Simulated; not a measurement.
Program: an electronic-structure code.

The input (input.yaml):

```yaml
crystal:
  lattice:
    - [-4.982, -4.982, 0.0]
    - [4.982, -4.982, 0.0]
    - [0.0, 0.0, 6.963]
  atoms:
    - { symbol: Si, position: [0.21990724, 0.49642361, -0.01856131] }
    - { symbol: Si, position: [0.00197756, 0.22889778, 0.24715437] }
    - { symbol: Si, position: [0.75021854, 0.51601696, 0.46603661] }
    - { symbol: Si, position: [-0.01239064, 0.75914812, 0.72495049] }
    - { symbol: O, position: [0.28157377, 0.6493748, 0.14385876] }
    - { symbol: O, position: [0.84733657, 0.3914948, 0.29821118] }
    - { symbol: O, position: [0.70719187, 0.3854894, 0.65061685] }
    - { symbol: O, position: [0.04494931, 0.58622175, 0.86393635] }
    - { symbol: O, position: [0.89588375, 0.68214956, 0.52751065] }
    - { symbol: O, position: [0.55135158, 0.6062082, 0.39689133] }
    - { symbol: O, position: [0.14730355, 0.30537049, 0.08610164] }
    - { symbol: O, position: [0.38342968, 0.43239678, 0.83104051] }
    - { symbol: Si, position: [0.73259224, -0.01173092, 0.01522654] }
    - { symbol: Si, position: [0.43488791, 0.76471901, 0.27447794] }
    - { symbol: Si, position: [0.29635093, -0.00905361, 0.50613233] }
    - { symbol: Si, position: [0.5373705, 0.27688863, 0.75906608] }
    - { symbol: O, position: [0.893222, 0.04301179, 0.17014768] }
    - { symbol: O, position: [0.17978362, 0.8719659, 0.66913766] }
    - { symbol: O, position: [0.623431, 0.17756496, 0.94797659] }
    - { symbol: O, position: [0.46246469, 0.11215192, 0.61353696] }
    - { symbol: "N", position: [0.13696073, 0.16201895, 0.43770686], spin: 0.54 }
    - { symbol: O, position: [0.58150722, 0.85328072, 0.11923897] }
    - { symbol: O, position: [0.83149137, 0.88929959, 0.83189535] }
magnetization:
  spin_polarized: true
basis:
  ecutwfc: 500.0
kpoints:
  mp_grid: { grid: [2, 2, 2] }
hamiltonian:
  xc: r2scan
  pseudopotentials: { kind: paw, paw: { folder: soft_1 } }
scf:
  occupations: { method: gaussian, width: 0.05 }
  lower_state_search: "off"
  max_iter: 92
neb:
  images: 2
  f_tol: 0.05
  max_iterations: 8
  order_check: false
  climbing: false
  final_atoms:
    - { symbol: Si, position: [0.22025584, 0.49500511, 0.03617455] }
    - { symbol: Si, position: [-0.0139715, 0.21624815, 0.29732652] }
    - { symbol: Si, position: [0.75588815, 0.50424618, 0.5376248] }
    - { symbol: Si, position: [0.03669862, 0.77215795, 0.7491657] }
    - { symbol: O, position: [0.40236962, 0.54451072, 0.16800042] }
    - { symbol: O, position: [0.83141858, 0.30721731, 0.44542788] }
    - { symbol: O, position: [0.58935981, 0.45698557, 0.68953431] }
    - { symbol: O, position: [0.1424895, 0.68813269, 0.93727524] }
    - { symbol: O, position: [0.93244222, 0.59618686, 0.64910561] }
    - { symbol: O, position: [0.67673907, 0.6583343, 0.38616604] }
    - { symbol: O, position: [0.06500659, 0.39640212, 0.1732363] }
    - { symbol: O, position: [0.28144566, 0.34438989, 0.8732075] }
    - { symbol: Si, position: [0.74721402, -0.00317562, -0.02555568] }
    - { symbol: Si, position: [0.52546393, 0.72902238, 0.22669796] }
    - { symbol: Si, position: [0.24266849, 0.03431793, 0.4483199] }
    - { symbol: Si, position: [0.4646304, 0.27589576, 0.75300919] }
    - { symbol: O, position: [0.86373456, 0.08289644, 0.15329618] }
    - { symbol: O, position: [0.17973787, 0.86730586, 0.59681767] }
    - { symbol: O, position: [0.59160016, 0.14029861, 0.88809063] }
    - { symbol: O, position: [0.38675636, 0.17602495, 0.56002969] }
    - { symbol: "N", position: [0.3699298, -0.09554287, 0.28539089] }
    - { symbol: O, position: [0.64406921, 0.80466749, 0.04414641] }
    - { symbol: O, position: [0.89237305, 0.94026222, 0.8056423] }
  n_images: 5
```

Run as:

```bash
$ dft run input.yaml --threads 4 --pin off --max-ram 10240MiB --backend cpu --events-out ev --progress --plain --runs-dir out
```

Does this input run?

The input was rejected before any iteration.

```
Error: YAML parse error: error: line 73 column 3: unknown field `n_images`, expected one of images, spring, climbing, order_check, relax_end_points, f_tol, exx_force_gate, max_iterations, max_displacement, density_extrapolation, optimiser, initial_path, freeze_fraction, magnetization_jump, magnetization_bend, levels_near_fermi, parallel_images, constraints, final_atoms
  --> <input>:73:3
   |
71 |     - { symbol: O, position: [0.64406921, 0.80466749, 0.04414641] }
72 |     - { symbol: O, position: [0.89237305, 0.94026222, 0.8056423] }
73 |   n_images: 5
   |   ^ unknown field `n_images`, expected one of images, spring, climbing, order_check, relax_end_points, f_tol, exx_force_gate, max_iterations, max_displacement, density_extrapolation, optimiser, initial_path, freeze_fraction, magnetization_jump, magnetization_bend, levels_near_fermi, parallel_images, constraints, final_atoms
74 | checkpoint: { write: ck, compress: false, write_wavefunctions: fals…
```

The r2SCAN path search behind this (23 atoms in its input) lasted 0.02 s of wall time on 4 threads of Arm Neoverse V2. The host was shared with other jobs. The program was a development build.
